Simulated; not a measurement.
# CH₄O₂SeSi: single points with varied inputs

How do the results and run time of CH₄O₂SeSi respond when the settings are drawn wide?

Program: an electronic-structure code, Gaussian basis. Level of theory: the settings change from run to run. These are calculated values, not measurements.

**1. The geometry**

An earlier PBE0-D4 in a triple-zeta def2 set relaxation fixed the geometry.

SMILES `O[Si]1([SeH])CO1`, 9 atoms, charge 0, spin multiplicity 1.

Atoms are counted from 1 here; the program's logs count them from 0.

Bond lengths: O1–Si2 1.626 Å, O1–H6 0.960 Å, Si2–Se3 2.240 Å, Si2–C4 1.797 Å, Si2–O5 1.639 Å, Se3–H7 1.469 Å, C4–O5 1.511 Å, C4–H8 1.089 Å, C4–H9 1.088 Å. Angles: Si2–O1–H6 117.5°, O1–Si2–Se3 103.7°, O1–Si2–C4 126.0°, O1–Si2–O5 119.7°, Se3–Si2–C4 126.4°, Se3–Si2–O5 121.2°, C4–Si2–O5 51.9°, Si2–Se3–H7 90.7°, Si2–C4–O5 58.6°, Si2–C4–H8 123.0°, Si2–C4–H9 123.0°, O5–C4–H8 111.9°, O5–C4–H9 112.0°, H8–C4–H9 112.6°, Si2–O5–C4 69.4°.

Geometry (Å):

```mol
CH4O2SeSi
  3D, bonds by distance, orders not assigned

  9  9  0  0  0  0  0  0  0  0999 V2000
   -0.7990    1.2612    1.3704 O   0  0
    0.0636    0.4018    0.2922 Si  0  0
    2.1867    0.9405    0.7626 Se  0  0
   -0.4958   -1.0675   -0.5772 C   0  0
   -0.4592    0.2817   -1.2562 O   0  0
   -1.7494    1.3031    1.2444 H   0  0
    2.6661    0.0642   -0.3147 H   0  0
   -1.5104   -1.4541   -0.4970 H   0  0
    0.1862   -1.7770   -1.0416 H   0  0
  1  2  8  0
  2  3  8  0
  2  4  8  0
  4  5  8  0
  1  6  8  0
  3  7  8  0
  4  8  8  0
  4  9  8  0
  2  5  8  0
M  END
```

**2. CAM-B3LYP/cc-pVTZ**

Options: finite nuclei, a point charge of 0.50 e beside it, D3(BJ) dispersion, the search for lower states set to full.

in.yaml reads:

```yaml
crystal:
  periodic: [false, false, false]
  atoms:
    - {symbol: O, position_ang: [-0.799025, 1.261194, 1.370449]}
    - {symbol: Si, position_ang: [0.063569, 0.401754, 0.292240]}
    - {symbol: Se, position_ang: [2.186677, 0.940523, 0.762649]}
    - {symbol: C, position_ang: [-0.495820, -1.067513, -0.577162]}
    - {symbol: O, position_ang: [-0.459205, 0.281685, -1.256223]}
    - {symbol: H, position_ang: [-1.749442, 1.303054, 1.244391]}
    - {symbol: H, position_ang: [2.666148, 0.064234, -0.314741]}
    - {symbol: H, position_ang: [-1.510386, -1.454077, -0.497019]}
    - {symbol: H, position_ang: [0.186184, -1.776954, -1.041585]}
basis:
  gaussian: {orbitals: cc-pVTZ, nuclear_model: gaussian, point_charges: [{charge: 0.50, position_ang: [5.420, 0.979, 0.911]}]}
hamiltonian: {xc: {name: CAM-B3LYP}, dispersion: d3bj}
scf: {lower_state_search: full}
```

Started as:

```bash
$ dft run in.yaml --threads 4 --pin off --events-out ev --progress --plain --max-ram 10444MiB
```

What it wrote:

```text
Functional definition: CAM-B3LYP
  name "CAM-B3LYP"
  cite "Yanai, Tew & Handy, Chem. Phys. Lett. 393, 51 (2004) doi:10.1016/j.cplett.2004.06.011"
  cite "Iikura, Tsuneda, Yanai & Hirao, J. Chem. Phys. 115, 3540 (2001) doi:10.1063/1.1383587"
  cite "Becke, Phys. Rev. A 38, 3098 (1988) doi:10.1103/PhysRevA.38.3098"
  cite "Lee, Yang & Parr, Phys. Rev. B 37, 785 (1988) doi:10.1103/PhysRevB.37.785"
  cite "Vosko, Wilk & Nusair, Can. J. Phys. 58, 1200 (1980) doi:10.1139/p80-159"
  parameter alpha = 0.19
  parameter beta = 0.46
  parameter omega = 0.33/bohr
  parameter ac = 0.81
  # Exact exchange under (alpha + beta erf(omega r))/r, Becke's under what is left of 1/r.
  exchange = (1 - alpha - beta)*b88_x + beta*b88_x_sr(omega) + alpha*exact_x + beta*exact_x_lr(omega)
  correlation = (1 - ac)*vwn5_c + ac*lyp_c
1433 factors; their error is unknown
303 factors; integrals over basis functions are off by at most 1.4e-5 eV
mean field evaluation 1: about -78422.2245 eV, gradient 6.7e1 eV
mean field evaluation 2: about -78417.0848 eV, gradient 8.8e1 eV
mean field evaluation 4: about -78429.7386 eV, gradient 4.1e0 eV
mean field evaluation 8: about -78430.0382 eV, gradient 3.6e-1 eV
mean field evaluation 16: about -78422.4938 eV, gradient 6.7e1 eV
mean field -78430.03834054 eV, -2882.2507472254 hartree, gradient 8.1e-5 eV, S^2 0.000000; 0 other end points of the search recorded, 0 dependent functions left out
reference -78430.03846036 eV, -2882.2507516287 hartree; 37, 37 occupied and 186, 186 virtual orbitals, 1433 factors
Total energy: -78430.22448621 eV, -2882.2575879526 hartree
```

It took 1.9 s on 4 threads of Intel Xeon 6975P-C, shared host; peak memory 0.58 GiB.

**3. revPBE/def2-TZVPD**

This run has charge +1, multiplicity 2, density fitting with def2-universal-jkfit, D4 dispersion.

in.yaml: that of step 2 with these lines changed.

```diff
@@ -13,4 +13,6 @@
 basis:
-  gaussian: {orbitals: cc-pVTZ, nuclear_model: gaussian, point_charges: [{charge: 0.50, position_ang: [5.420, 0.979, 0.911]}]}
-hamiltonian: {xc: {name: CAM-B3LYP}, dispersion: d3bj}
-scf: {lower_state_search: full}
+  gaussian: {orbitals: def2-TZVPD, fitting: {mean_field: def2-universal-jkfit}}
+total_charge: 1
+magnetization: {spin_polarized: true, initial_magnetization: 1}
+hamiltonian: {xc: {name: revPBE}, dispersion: d4}
+output: {forces: true}
```

The command is unchanged.

What it wrote:

```text
Functional definition: revPBE
  name "revPBE"
  cite "Zhang & Yang, Phys. Rev. Lett. 80, 890 (1998) doi:10.1103/PhysRevLett.80.890"
  cite "Perdew, Burke & Ernzerhof, Phys. Rev. Lett. 77, 3865 (1996) doi:10.1103/PhysRevLett.77.3865"
  parameter kappa = 1.245
  parameter beta = 0.06672455060314922
  exchange = pbe_x(kappa = kappa, mu = beta*pi^2/3)
  correlation = pbe_c(beta = beta)
695 factors; integrals over basis functions are off by at most 8.8e-1 eV
mean field evaluation 1: about -78381.8549 eV, gradient 8.5e1 eV
mean field evaluation 2: about -77894.7720 eV, gradient 2.5e2 eV
mean field evaluation 4: about -78383.8900 eV, gradient 7.4e1 eV
mean field evaluation 8: about -78410.2165 eV, gradient 2.9e0 eV
mean field evaluation 16: about -78410.2690 eV, gradient 5.1e-3 eV
mean field evaluation 32: about -78410.1957 eV, gradient 3.0e0 eV
mean field -78410.26898562 eV, -2881.5242368323 hartree, gradient 1.3e-5 eV, S^2 0.753923; 4 other end points of the search recorded, 0 dependent functions left out
the calculation of the forces begins
reference -78410.26905088 eV, -2881.5242392306 hartree; 37, 36 occupied and 216, 217 virtual orbitals, 695 factors
Total energy: -78410.85648106 eV, -2881.5458268914 hartree
Atom 0 at    -0.799025     1.261194     1.370449 Å, force     0.816636    -0.342740    -0.034058 eV/Å
Atom 1 at     0.063569     0.401754     0.292240 Å, force    -0.112956     2.289902     1.819315 eV/Å
Atom 2 at     2.186677     0.940523     0.762649 Å, force     0.349756     0.127200     0.386690 eV/Å
Atom 3 at    -0.495820    -1.067513    -0.577162 Å, force    -0.462467    -0.903097    -2.243267 eV/Å
Atom 4 at    -0.459205     0.281685    -1.256223 Å, force     0.016505    -0.961919    -0.272017 eV/Å
Atom 5 at    -1.749442     1.303054     1.244391 Å, force    -0.817659     0.167819     0.057499 eV/Å
Atom 6 at     2.666148     0.064234    -0.314741 Å, force     0.188630    -0.230560    -0.353640 eV/Å
Atom 7 at    -1.510386    -1.454077    -0.497019 Å, force    -0.331578     0.022585     0.578824 eV/Å
Atom 8 at     0.186184    -1.776954    -1.041585 Å, force     0.353132    -0.169191     0.060655 eV/Å
Dipole moment:    -0.236143    -0.500040    -0.100919 e Å
```

It took 4.3 s on 4 threads of Intel Xeon 6975P-C, shared host; peak memory 0.52 GiB.

Largest force 2.927 eV/Å, ⟨S²⟩ 0.754.

**4. wB97X-V/def2-mTZVP**

Set apart from the defaults: unrestricted orbitals, atoms shaken by 0.03 Å, high accuracy, the search for lower states set to light.

in.yaml reads:

```yaml
crystal:
  periodic: [false, false, false]
  atoms:
    - {symbol: O, position_ang: [-0.807850, 1.333383, 1.362304]}
    - {symbol: Si, position_ang: [0.068917, 0.373288, 0.262826]}
    - {symbol: Se, position_ang: [2.167927, 0.921826, 0.703541]}
    - {symbol: C, position_ang: [-0.452346, -1.059667, -0.529227]}
    - {symbol: O, position_ang: [-0.484710, 0.329543, -1.216411]}
    - {symbol: H, position_ang: [-1.741428, 1.323709, 1.242572]}
    - {symbol: H, position_ang: [2.686015, 0.124957, -0.308404]}
    - {symbol: H, position_ang: [-1.521447, -1.436557, -0.497034]}
    - {symbol: H, position_ang: [0.166295, -1.793352, -1.062889]}
basis:
  gaussian: {orbitals: def2-mTZVP}
magnetization: {spin_polarized: true, initial_magnetization: 0}
hamiltonian: {xc: {name: wB97X-V}}
accuracy: high
scf: {lower_state_search: light}
output: {forces: true}
```

The command is unchanged.

What it wrote:

```text
Functional definition: wB97X-V
  name "wB97X-V"
  cite "Mardirossian & Head-Gordon, Phys. Chem. Chem. Phys. 16, 9904 (2014) doi:10.1039/C3CP54374A"
  cite "Becke, J. Chem. Phys. 107, 8554 (1997) doi:10.1063/1.475007"
  cite "Vydrov & Van Voorhis, J. Chem. Phys. 133, 244103 (2010) doi:10.1063/1.3521275"
  parameter omega = 0.3/bohr
  parameter cx = 0.167
  parameter cx1 = 0.603
  parameter cx2 = 1.194
  parameter css0 = 0.556
  parameter css1 = -0.257
  parameter cos0 = 1.219
  parameter cos1 = -1.850
  parameter b = 6.0
  parameter c = 0.01
  exchange = spin_sum(e_x_unif_sr(omega)*poly(b97_u_x, 1 - cx, cx1, cx2)) + cx*exact_x_sr(omega) + exact_x_lr(omega)
  correlation = spin_sum(e_c_pw_same_spin*poly(b97_u_same, css0, css1))
      + integral(e_c_pw_opposite_spin*poly(b97_u_opposite, cos0, cos1)) + vv10(b, c)
2656 factors; integrals over basis functions are off by at most 1.6e-8 eV
467 factors; integrals over basis functions are off by at most 2.2e-9 eV
mean field evaluation 1: about -78410.5660 eV, gradient 4.4e1 eV
mean field evaluation 2: about -78409.4575 eV, gradient 5.0e1 eV
mean field evaluation 4: about -78417.2750 eV, gradient 2.1e0 eV
mean field evaluation 8: about -78417.4541 eV, gradient 1.6e-1 eV
mean field evaluation 16: about -78417.4542 eV, gradient 8.4e-5 eV
mean field -78417.45424028 eV, -2881.7882900706 hartree, gradient 6.8e-8 eV, S^2 0.000000; 0 other end points of the search recorded, 0 dependent functions left out
the calculation of the forces begins
reference -78417.45424009 eV, -2881.7882900639 hartree; 37, 37 occupied and 100, 100 virtual orbitals, 2656 factors
Total energy: -78417.45424009 eV, -2881.7882900639 hartree
Atom 0 at    -0.807850     1.333383     1.362304 Å, force     2.299655    -1.170004    -0.703830 eV/Å
Atom 1 at     0.068917     0.373288     0.262826 Å, force     0.177689     3.369215     3.913421 eV/Å
Atom 2 at     2.167927     0.921826     0.703541 Å, force    -0.327522     1.423316     1.839924 eV/Å
Atom 3 at    -0.452346    -1.059667    -0.529227 Å, force    -2.470240    -2.330255    -1.669952 eV/Å
Atom 4 at    -0.484710     0.329543    -1.216411 Å, force    -0.403600    -0.713498    -1.968842 eV/Å
Atom 5 at    -1.741428     1.323709     1.242572 Å, force    -1.343422     0.002908    -0.196417 eV/Å
Atom 6 at     2.686015     0.124957    -0.308404 Å, force     0.737035    -1.305384    -1.627391 eV/Å
Atom 7 at    -1.521447    -1.436557    -0.497034 Å, force     1.278234     0.339275     0.246710 eV/Å
Atom 8 at     0.166295    -1.793352    -1.062889 Å, force     0.052170     0.384426     0.166378 eV/Å
Dipole moment:    -0.137486    -0.410593     0.032250 e Å
```

It took 18 s on 4 threads of Intel Xeon 6975P-C, shared host; peak memory 1.5 GiB.

Largest force 5.167 eV/Å, dipole 2.09 D, ⟨S²⟩ 0.000.

**5. SPW92/6-31G***

Set apart from the defaults: finite nuclei, high accuracy, the search for lower states set to off.

in.yaml reads:

```yaml
crystal:
  periodic: [false, false, false]
  atoms:
    - {symbol: O, position_ang: [-0.799025, 1.261194, 1.370449]}
    - {symbol: Si, position_ang: [0.063569, 0.401754, 0.292240]}
    - {symbol: Se, position_ang: [2.186677, 0.940523, 0.762649]}
    - {symbol: C, position_ang: [-0.495820, -1.067513, -0.577162]}
    - {symbol: O, position_ang: [-0.459205, 0.281685, -1.256223]}
    - {symbol: H, position_ang: [-1.749442, 1.303054, 1.244391]}
    - {symbol: H, position_ang: [2.666148, 0.064234, -0.314741]}
    - {symbol: H, position_ang: [-1.510386, -1.454077, -0.497019]}
    - {symbol: H, position_ang: [0.186184, -1.776954, -1.041585]}
basis:
  gaussian: {orbitals: "6-31G*", nuclear_model: gaussian}
hamiltonian: {xc: {name: SPW92}}
accuracy: high
scf: {lower_state_search: off}
```

Same command.

What it wrote:

```text
Functional definition: SPW92
  name "SPW92"
  cite "Dirac, Proc. Camb. Phil. Soc. 26, 376 (1930) doi:10.1017/S0305004100016108"
  cite "Slater, Phys. Rev. 81, 385 (1951) doi:10.1103/PhysRev.81.385"
  cite "Perdew & Wang, Phys. Rev. B 45, 13244 (1992) doi:10.1103/PhysRevB.45.13244"
  exchange = slater_x
  correlation = pw_c
these checks for a lower state are left out or cut short: stability, starts, cluster_reference, orbital_swaps, neighbouring_geometries, increment
2212 factors; integrals over basis functions are off by at most 1.3e-8 eV
mean field evaluation 1: about -78241.8490 eV, gradient 7.4e1 eV
mean field evaluation 2: about -78192.9014 eV, gradient 1.6e2 eV
mean field evaluation 4: about -78251.7803 eV, gradient 1.7e1 eV
mean field evaluation 8: about -78252.2537 eV, gradient 4.7e-1 eV
mean field evaluation 16: about -78252.2423 eV, gradient 1.8e-4 eV
mean field -78252.24234209 eV, -2875.7168647969 hartree, gradient 5.8e-8 eV, S^2 0.000000; 0 other end points of the search recorded, 0 dependent functions left out
reference -78252.24234522 eV, -2875.7168649118 hartree; 37, 37 occupied and 70, 70 virtual orbitals, 2212 factors
Total energy: -78252.24234522 eV, -2875.7168649118 hartree
Checks for a lower state left out: stability, starts, cluster_reference, orbital_swaps, neighbouring_geometries, increment
```

Wall time 1 s (4 threads of Intel Xeon 6975P-C, shared host); peak memory 0.26 GiB.

**6. B2GP-PLYP/def2-TZVPD**

This run has the search for lower states set to light.

in.yaml: that of step 5 with these lines changed.

```diff
@@ -13,5 +13,5 @@
 basis:
-  gaussian: {orbitals: "6-31G*", nuclear_model: gaussian}
-hamiltonian: {xc: {name: SPW92}}
-accuracy: high
-scf: {lower_state_search: off}
+  gaussian: {orbitals: def2-TZVPD}
+hamiltonian: {xc: {name: B2GP-PLYP}}
+scf: {lower_state_search: light}
+output: {forces: true}
```

The command is unchanged.

What it wrote:

```text
Functional definition: B2GP-PLYP
  name "B2GP-PLYP"
  cite "Karton, Tarnopolsky, Lamère, Schatz & Martin, J. Phys. Chem. A 112, 12868 (2008) doi:10.1021/jp801805p"
  cite "Becke, Phys. Rev. A 38, 3098 (1988) doi:10.1103/PhysRevA.38.3098"
  cite "Lee, Yang & Parr, Phys. Rev. B 37, 785 (1988) doi:10.1103/PhysRevB.37.785"
  parameter a = 0.65
  parameter c = 0.36
  exchange = (1 - a)*b88_x + a*exact_x
  correlation = (1 - c)*lyp_c + c*(mp2_os + mp2_ss)
1659 factors; integrals over basis functions are off by at most 1.2e-3 eV
mean field evaluation 1: about -78387.4927 eV, gradient 5.7e1 eV
mean field evaluation 2: about -78387.6161 eV, gradient 5.7e1 eV
mean field evaluation 4: about -78393.3478 eV, gradient 6.0e0 eV
mean field evaluation 8: about -78393.4292 eV, gradient 5.8e-1 eV
mean field evaluation 16: about -78393.4299 eV, gradient 4.0e-4 eV
mean field -78393.42989750 eV, -2880.9054117578 hartree, gradient 4.0e-6 eV, S^2 0.000000; 0 other end points of the search recorded, 0 dependent functions left out
17 core orbitals not correlated: weight in the atoms' cores, before any rotation towards them, 1.000 or more for the frozen orbitals, at most 0.000 for the correlated occupied ones
reference -78393.43004094 eV, -2880.9054170290 hartree; 20, 20 occupied and 216, 216 virtual orbitals, 1659 factors
second order -31.94556068 eV of doubles, -0.00000000 eV of singles
the calculation of the forces begins
Total energy: -78404.93044278 eV, -2881.3280490015 hartree
Atom 0 at    -0.799025     1.261194     1.370449 Å, force     0.017818     0.008664     0.030470 eV/Å
Atom 1 at     0.063569     0.401754     0.292240 Å, force     0.073283     0.033336     0.045564 eV/Å
Atom 2 at     2.186677     0.940523     0.762649 Å, force     0.032346    -0.079687    -0.087093 eV/Å
Atom 3 at    -0.495820    -1.067513    -0.577162 Å, force    -0.045643    -0.465667     0.139370 eV/Å
Atom 4 at    -0.459205     0.281685    -1.256223 Å, force    -0.017595     0.279853    -0.237505 eV/Å
Atom 5 at    -1.749442     1.303054     1.244391 Å, force    -0.066466     0.017982     0.016703 eV/Å
Atom 6 at     2.666148     0.064234    -0.314741 Å, force    -0.019260     0.073585     0.086338 eV/Å
Atom 7 at    -1.510386    -1.454077    -0.497019 Å, force     0.117288     0.048233    -0.029126 eV/Å
Atom 8 at     0.186184    -1.776954    -1.041585 Å, force    -0.091773     0.083701     0.035280 eV/Å
Dipole moment:    -0.158415    -0.232144     0.149761 e Å
```

It took 11 s on 4 threads of Intel Xeon 6975P-C, shared host; peak memory 0.94 GiB.

Largest force 0.488 eV/Å, dipole 1.53 D.

**7. r2SCANh/aug-cc-pVTZ**

Set apart from the defaults: finite nuclei, high accuracy, the search for lower states set to light.

in.yaml: that of step 6 with these lines changed.

```diff
@@ -13,4 +13,5 @@
 basis:
-  gaussian: {orbitals: def2-TZVPD}
-hamiltonian: {xc: {name: B2GP-PLYP}}
+  gaussian: {orbitals: aug-cc-pVTZ, nuclear_model: gaussian}
+hamiltonian: {xc: {name: r2SCANh}}
+accuracy: high
 scf: {lower_state_search: light}
```

Launched as before.

What it wrote:

```text
Functional definition: r2SCANh
  name "r2SCANh"
  cite "Bursch, Neugebauer, Ehlert & Grimme, J. Chem. Phys. 156, 134105 (2022) doi:10.1063/5.0086040"
  cite "Furness, Kaplan, Ning, Perdew & Sun, J. Phys. Chem. Lett. 11, 8208 (2020) doi:10.1021/acs.jpclett.0c02405"
  cite "Furness, Kaplan, Ning, Perdew & Sun, J. Phys. Chem. Lett. 11, 9248 (2020) doi:10.1021/acs.jpclett.0c03077"
  parent r2scan
  parameter a = 0.1
  parameter k0 = 0.174
  parameter k1 = 0.065
  parameter a1 = 4.9479
  exchange = (1 - a)*r2scan_x(k0 = k0, k1 = k1, a1 = a1) + a*exact_x
  correlation = r2scan_c
5154 factors; integrals over basis functions are off by at most 4.7e-9 eV
mean field evaluation 1: about -78413.7158 eV, gradient 7.7e1 eV
mean field evaluation 2: about -78388.9951 eV, gradient 1.3e2 eV
mean field evaluation 4: about -78424.2599 eV, gradient 1.2e1 eV
mean field evaluation 8: about -78424.5741 eV, gradient 8.9e-1 eV
mean field evaluation 16: about -78424.5756 eV, gradient 5.0e-4 eV
mean field -78424.57556581 eV, -2882.0499939569 hartree, gradient 2.2e-8 eV, S^2 0.000000; 0 other end points of the search recorded, 0 dependent functions left out
the calculation of the forces begins
reference -78424.57556762 eV, -2882.0499940235 hartree; 37, 37 occupied and 302, 302 virtual orbitals, 5154 factors
Total energy: -78424.57556762 eV, -2882.0499940235 hartree
Atom 0 at    -0.799025     1.261194     1.370449 Å, force    -0.191288     0.118080     0.103955 eV/Å
Atom 1 at     0.063569     0.401754     0.292240 Å, force     0.168875    -0.055482     0.156068 eV/Å
Atom 2 at     2.186677     0.940523     0.762649 Å, force     0.075126    -0.023292    -0.047690 eV/Å
Atom 3 at    -0.495820    -1.067513    -0.577162 Å, force    -0.045105    -0.342168     0.044859 eV/Å
Atom 4 at    -0.459205     0.281685    -1.256223 Å, force    -0.081298     0.155343    -0.328381 eV/Å
Atom 5 at    -1.749442     1.303054     1.244391 Å, force     0.083222    -0.005353     0.013899 eV/Å
Atom 6 at     2.666148     0.064234    -0.314741 Å, force    -0.024766     0.045157     0.055447 eV/Å
Atom 7 at    -1.510386    -1.454077    -0.497019 Å, force     0.074026     0.043109    -0.019730 eV/Å
Atom 8 at     0.186184    -1.776954    -1.041585 Å, force    -0.058794     0.064605     0.021573 eV/Å
Dipole moment:    -0.164745    -0.223557     0.134528 e Å
```

Wall time 30 s (4 threads of Intel Xeon 6975P-C, shared host); peak memory 4.1 GiB.

Largest force 0.372 eV/Å, dipole 1.48 D.

(Continued in part 2 of 2.)
